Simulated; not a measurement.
Here is a calculation.

The input input.yaml:

```yaml
crystal:
  lattice:
    - [0.0, 2.31, 2.31]
    - [2.31, 0.0, 2.31]
    - [2.31, 2.31, 0.0]
  atoms:
    - { symbol: Hf, position: [0.5, 0.5, 0.5] }
    - { symbol: B, position: [0.0, 0.0, 0.0] }
hamiltonian:
  xc: pbe
  pseudopotentials: { kind: paw }
kpoints:
  mp_grid: { grid: [10, 10, 10] }
scf:
  occupations: { method: fermi_dirac, width: 0.05 }
output:
  forces: true
  stress: true
  eigenvalues: true
  write_density: true
  write_potential: true
  elf: true
  volumetric_format: npy
```

Potentials or basis: built-in PAW.

The run is started by

```sh
$ dft run input.yaml --threads 1 --pin off --max-ram 2560MiB --backend cpu --events-out ev --progress --plain --runs-dir out
```

(1) What does it give for the pressure?

(2) What does it give for the band gap on the k mesh?

Answers

(1) 29.6 GPa.

(2) none (metal or under the smearing width).

Caveat: the pressure on the cell as given is tens of GPa.

Time and hardware: a run of the PBE single point behind this (2 atoms in its input) took 2 s on one thread of Intel Xeon at 2.3 GHz, with a peak memory of 0.33 GiB. The host was shared, so the time is rough. The program was a development build.
